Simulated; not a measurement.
# SnF₂ (singlet): correlated methods under varied settings at a displaced geometry (v1)

Aim: run SnF₂ (singlet) at one geometry under a spread of methods and options, and see what each costs and gives.

The runs use an electronic-structure code, Gaussian basis; the settings change from run to run.

12 further runs of the same task are left out: 5 for a known fault of the program, 2 that didn't finish, 5 set aside as unsound or not needed.

### Step 1. What is computed

The geometry is a PBE0/def2-TZVP stationary point (not a proven minimum) with its atoms shifted at random (size 0.040 Å). No spin-orbit coupling is included. Elements past krypton take def2 core potentials.

3 atoms, charge 0, spin multiplicity 1.

Atoms are counted from 1 here; the program's logs count them from 0.

Bond lengths: Sn1–F2 1.930 Å, Sn1–F3 1.923 Å. Angles: F2–Sn1–F3 94.4°.

### Step 2. BCCD on RHF/def2-SVP

in.yaml reads:

```yaml
crystal:
  periodic: [false, false, false]
  atoms:
    - {symbol: Sn, position_ang: [-0.005613, -0.317270, 0.007871]}
    - {symbol: F, position_ang: [-0.006446, 0.961562, -1.437271]}
    - {symbol: F, position_ang: [0.041518, 1.020872, 1.388092]}
basis:
  gaussian: {orbitals: def2-SVP}
magnetization: {spin_polarized: false}
correlation: {method: bccd, electrons: outside_noble_gas}
accuracy: high
scf: {lower_state_search: off}
```

Run with:

```
> dft run in.yaml --threads 1 --pin off --events-out ev --progress --plain --max-ram 2393MiB
```

What it wrote:

```text
Functional definition: HF
  name "HF"
  cite "Fock, Z. Phys. 61, 126 (1930) doi:10.1007/BF01340294"
  parent pbe
  exchange = exact_x
  correlation = 0
these checks for a lower state are left out or cut short: stability, starts, cluster_reference, orbital_swaps, neighbouring_geometries, increment
1151 factors; integrals over basis functions are off by at most 3.5e-9 eV
mean field evaluation 1: about -11211.3114 eV, gradient 4.2e1 eV
mean field evaluation 2: about -11211.3953 eV, gradient 4.2e1 eV
mean field evaluation 4: about -11214.6714 eV, gradient 1.6e0 eV
mean field evaluation 8: about -11214.7044 eV, gradient 1.2e-1 eV
mean field evaluation 16: about -11214.7045 eV, gradient 2.9e-8 eV
mean field -11214.70449806 eV, -412.1327887042 hartree, gradient 2.9e-8 eV, S^2 0.000000; 0 other end points of the search recorded, 0 dependent functions left out
11 core orbitals not correlated, not the lowest: weight in the atoms' cores, before any rotation towards them, 0.777 or more for the frozen orbitals, at most 0.211 for the correlated occupied ones
reference -11214.70449806 eV, -412.1327887042 hartree; 9, 9 occupied and 34, 34 virtual orbitals, 1151 factors
second order -12.04573214 eV of doubles, -0.00000000 eV of singles
cycle   1  -11.82830990 eV  change    2.2e-1 eV  update   1.1e-1
cycle   2  -12.15339728 eV  change   -3.3e-1 eV  update   4.7e-2
cycle   3  -12.25034554 eV  change   -9.7e-2 eV  update   2.3e-2
cycle   4  -12.23156760 eV  change    1.9e-2 eV  update   5.7e-3
cycle   5  -12.22455041 eV  change    7.0e-3 eV  update   2.4e-3
cycle   6  -12.22476984 eV  change   -2.2e-4 eV  update   8.1e-4
cycle   7  -12.22461371 eV  change    1.6e-4 eV  update   3.8e-4
cycle   8  -12.22433181 eV  change    2.8e-4 eV  update   9.1e-5
cycle   9  -12.22434803 eV  change   -1.6e-5 eV  update   3.6e-5
cycle  10  -12.22438708 eV  change   -3.9e-5 eV  update   1.3e-5
cycle  11  -12.22437966 eV  change    7.4e-6 eV  update   5.1e-6
cycle  12  -12.22438191 eV  change   -2.3e-6 eV  update   2.0e-6
cycle  13  -12.22438276 eV  change   -8.4e-7 eV  update   6.4e-7
cycle  14  -12.22438231 eV  change    4.5e-7 eV  update   2.3e-7
cycle  15  -12.22438247 eV  change   -1.6e-7 eV  update   8.3e-8
cycle  16  -12.22438243 eV  change    3.3e-8 eV  update   4.3e-8
cycle  17  -12.22438210 eV  change    3.4e-7 eV  update   8.5e-8
cycle  18  -12.22438213 eV  change   -2.8e-8 eV  update   2.3e-8
cycle  19  -12.22438211 eV  change    1.3e-8 eV  update   8.2e-9
cycle  20  -12.22438211 eV  change   9.0e-10 eV  update   3.1e-9
cycle  21  -12.22438211 eV  change    1.2e-9 eV  update   1.3e-9
Total energy: -11226.92888018 eV, -412.5820264608 hartree
Checks for a lower state left out: stability, starts, cluster_reference, orbital_swaps, neighbouring_geometries, increment
```

Wall time 9.5 s (1 thread of Intel Xeon at 2.50GHz, shared host).

From the report: correlation -12.2244 eV; largest double amplitude 0.09.

### Step 3. MP2 on UHF/def2-SVP

in.yaml, as its differences from that of step 2:

```diff
@@ -8,5 +8,4 @@
   gaussian: {orbitals: def2-SVP}
-magnetization: {spin_polarized: false}
-correlation: {method: bccd, electrons: outside_noble_gas}
-accuracy: high
-scf: {lower_state_search: off}
+magnetization: {spin_polarized: true, initial_magnetization: 0}
+correlation: {method: mp2, electrons: valence}
+output: {forces: true}
```

Launched as before.

What it wrote:

```text
Functional definition: HF
  name "HF"
  cite "Fock, Z. Phys. 61, 126 (1930) doi:10.1007/BF01340294"
  parent pbe
  exchange = exact_x
  correlation = 0
594 factors; integrals over basis functions are off by at most 1.9e-4 eV
mean field evaluation 1: about -11211.3258 eV, gradient 2.9e1 eV
mean field evaluation 2: about -11211.3993 eV, gradient 3.0e1 eV
mean field evaluation 4: about -11214.6712 eV, gradient 1.1e0 eV
mean field evaluation 8: about -11214.7041 eV, gradient 1.4e-4 eV
mean field evaluation 16: about -11214.6603 eV, gradient 5.6e-1 eV
mean field -11214.70406798 eV, -412.1327728987 hartree, gradient 1.1e-6 eV, S^2 0.000000; 2 other end points of the search recorded, 0 dependent functions left out
6 core orbitals not correlated: weight in the atoms' cores, before any rotation towards them, 1.000 or more for the frozen orbitals, at most 0.000 for the correlated occupied ones
reference -11214.70406798 eV, -412.1327728987 hartree; 14, 14 occupied and 34, 34 virtual orbitals, 594 factors
second order -12.63283678 eV of doubles, -0.00000000 eV of singles
the calculation of the forces begins
Total energy: -11227.33690476 eV, -412.5970210875 hartree
Atom 0 at    -0.005613    -0.317270     0.007871 Å, force    -0.014099    -0.674775    -0.113495 eV/Å
Atom 1 at    -0.006446     0.961562    -1.437271 Å, force    -0.001670     0.267640    -0.392593 eV/Å
Atom 2 at     0.041518     1.020872     1.388092 Å, force     0.015770     0.407134     0.506088 eV/Å
Dipole moment:    -0.012739    -0.724066     0.022199 e Å
```

It took 11 s on 1 thread of Intel Xeon at 2.50GHz, shared host.

From the report: ⟨S²⟩ of the determinant 0.000 (pure singlet: 0.00).

### Step 4. CCSD(T)/def2-SVP

in.yaml, as its differences from that of step 3:

```diff
@@ -7,5 +7,5 @@
 basis:
-  gaussian: {orbitals: def2-SVP}
+  gaussian: {orbitals: def2-SVP, point_charges: [{charge: -1.00, position_ang: [3.703, -0.949, -0.711]}]}
 magnetization: {spin_polarized: true, initial_magnetization: 0}
-correlation: {method: mp2, electrons: valence}
-output: {forces: true}
+hamiltonian: {xc: {name: r2SCAN}}
+correlation: {method: ccsd_t, electrons: valence}
```

The command is unchanged.

What it wrote:

```text
Functional definition: r2SCAN
  name "r2SCAN"
  cite "Furness, Kaplan, Ning, Perdew & Sun, J. Phys. Chem. Lett. 11, 8208 (2020) doi:10.1021/acs.jpclett.0c02405"
  cite "Furness, Kaplan, Ning, Perdew & Sun, J. Phys. Chem. Lett. 11, 9248 (2020) doi:10.1021/acs.jpclett.0c03077"
  parent r2scan
  parameter k0 = 0.174
  parameter k1 = 0.065
  parameter a1 = 4.9479
  exchange = r2scan_x(k0 = k0, k1 = k1, a1 = a1)
  correlation = r2scan_c
594 factors; integrals over basis functions are off by at most 1.8e-4 eV
mean field evaluation 1: about -11258.1676 eV, gradient 3.8e1 eV
mean field evaluation 2: about -11258.1636 eV, gradient 3.8e1 eV
mean field evaluation 4: about -11263.1270 eV, gradient 3.7e0 eV
mean field evaluation 8: about -11263.2375 eV, gradient 2.9e-1 eV
mean field evaluation 16: about -11263.2321 eV, gradient 3.7e-5 eV
mean field evaluation 32: about -11242.4157 eV, gradient 2.3e1 eV
mean field -11263.23208326 eV, -413.9161445667 hartree, gradient 2.3e-6 eV, S^2 0.000000; 0 other end points of the search recorded, 0 dependent functions left out
6 core orbitals not correlated: weight in the atoms' cores, before any rotation towards them, 1.000 or more for the frozen orbitals, at most 0.000 for the correlated occupied ones
reference -11214.55375637 eV, -412.1272490489 hartree; 14, 14 occupied and 34, 34 virtual orbitals, 594 factors
second order -13.45241885 eV of doubles, -0.68627700 eV of singles
cycle   1  -12.93523964 eV  change     1.2e0 eV  update   1.6e-1
cycle   2  -13.47664742 eV  change   -5.4e-1 eV  update   9.1e-2
cycle   3  -13.59309573 eV  change   -1.2e-1 eV  update   1.2e-2
cycle   4  -13.60227050 eV  change   -9.2e-3 eV  update   4.9e-3
cycle   5  -13.60268068 eV  change   -4.1e-4 eV  update   1.6e-3
cycle   6  -13.60352087 eV  change   -8.4e-4 eV  update   7.2e-4
cycle   7  -13.60367529 eV  change   -1.5e-4 eV  update   2.5e-4
cycle   8  -13.60372807 eV  change   -5.3e-5 eV  update   1.0e-4
cycle   9  -13.60378724 eV  change   -5.9e-5 eV  update   3.2e-5
cycle  10  -13.60380030 eV  change   -1.3e-5 eV  update   1.1e-5
perturbative correction -0.33106580 eV, -0.0121664436 hartree
Total energy: -11228.48862246 eV, -412.6393459324 hartree
```

It took 32 s on 1 thread of Intel Xeon at 2.50GHz, shared host.

From the report: ⟨S²⟩ of the determinant 0.000 (pure singlet: 0.00); correlation -13.9349 eV; T1 0.017; largest double amplitude 0.09. The orbitals are Kohn-Sham ones, so correlation energy and T1 don't compare with those on Hartree-Fock orbitals.

### Step 5. BCCD on RHF/def2-SVP

in.yaml reads:

```yaml
crystal:
  periodic: [false, false, false]
  atoms:
    - {symbol: Sn, position_ang: [-0.005613, -0.317270, 0.007871]}
    - {symbol: F, position_ang: [-0.006446, 0.961562, -1.437271]}
    - {symbol: F, position_ang: [0.041518, 1.020872, 1.388092]}
basis:
  gaussian: {orbitals: def2-SVP}
magnetization: {spin_polarized: false}
correlation: {method: bccd, electrons: outside_noble_gas}
scf: {lower_state_search: light}
output: {forces: true}
```

Same command.

What it wrote:

```text
Functional definition: HF
  name "HF"
  cite "Fock, Z. Phys. 61, 126 (1930) doi:10.1007/BF01340294"
  parent pbe
  exchange = exact_x
  correlation = 0
594 factors; integrals over basis functions are off by at most 1.9e-4 eV
mean field evaluation 1: about -11211.3258 eV, gradient 4.2e1 eV
mean field evaluation 2: about -11211.3993 eV, gradient 4.2e1 eV
mean field evaluation 4: about -11214.6712 eV, gradient 1.6e0 eV
mean field evaluation 8: about -11214.7040 eV, gradient 1.2e-1 eV
mean field evaluation 16: about -11213.1332 eV, gradient 3.2e1 eV
mean field -11214.70406798 eV, -412.1327728987 hartree, gradient 1.6e-6 eV, S^2 0.000000; 0 other end points of the search recorded, 0 dependent functions left out
11 core orbitals not correlated, not the lowest: weight in the atoms' cores, before any rotation towards them, 0.777 or more for the frozen orbitals, at most 0.211 for the correlated occupied ones
reference -11214.70406798 eV, -412.1327728987 hartree; 9, 9 occupied and 34, 34 virtual orbitals, 594 factors
second order -12.04567503 eV of doubles, -0.00000000 eV of singles
cycle   1  -11.82827384 eV  change    2.2e-1 eV  update   1.1e-1
cycle   2  -12.15336054 eV  change   -3.3e-1 eV  update   4.7e-2
cycle   3  -12.25030804 eV  change   -9.7e-2 eV  update   2.3e-2
cycle   4  -12.23153028 eV  change    1.9e-2 eV  update   5.7e-3
cycle   5  -12.22451276 eV  change    7.0e-3 eV  update   2.4e-3
cycle   6  -12.22473226 eV  change   -2.2e-4 eV  update   8.1e-4
cycle   7  -12.22457567 eV  change    1.6e-4 eV  update   3.8e-4
cycle   8  -12.22429355 eV  change    2.8e-4 eV  update   9.1e-5
cycle   9  -12.22431049 eV  change   -1.7e-5 eV  update   3.6e-5
cycle  10  -12.22434934 eV  change   -3.9e-5 eV  update   1.3e-5
cycle  11  -12.22434196 eV  change    7.4e-6 eV  update   5.1e-6
the calculation of the forces begins
Total energy: -11226.92840993 eV, -412.5820091797 hartree
Atom 0 at    -0.005613    -0.317270     0.007871 Å, force    -0.014589    -0.701625    -0.113718 eV/Å
Atom 1 at    -0.006446     0.961562    -1.437271 Å, force    -0.001407     0.280686    -0.390963 eV/Å
Atom 2 at     0.041518     1.020872     1.388092 Å, force     0.015996     0.420940     0.504682 eV/Å
Dipole moment:    -0.013570    -0.771077     0.023457 e Å
```

Run time: 13 s. Hardware: 1 thread of Intel Xeon at 2.50GHz, shared host.

From the report: correlation -12.2243 eV; largest double amplitude 0.09.

(Continued in part 2 of 2.)
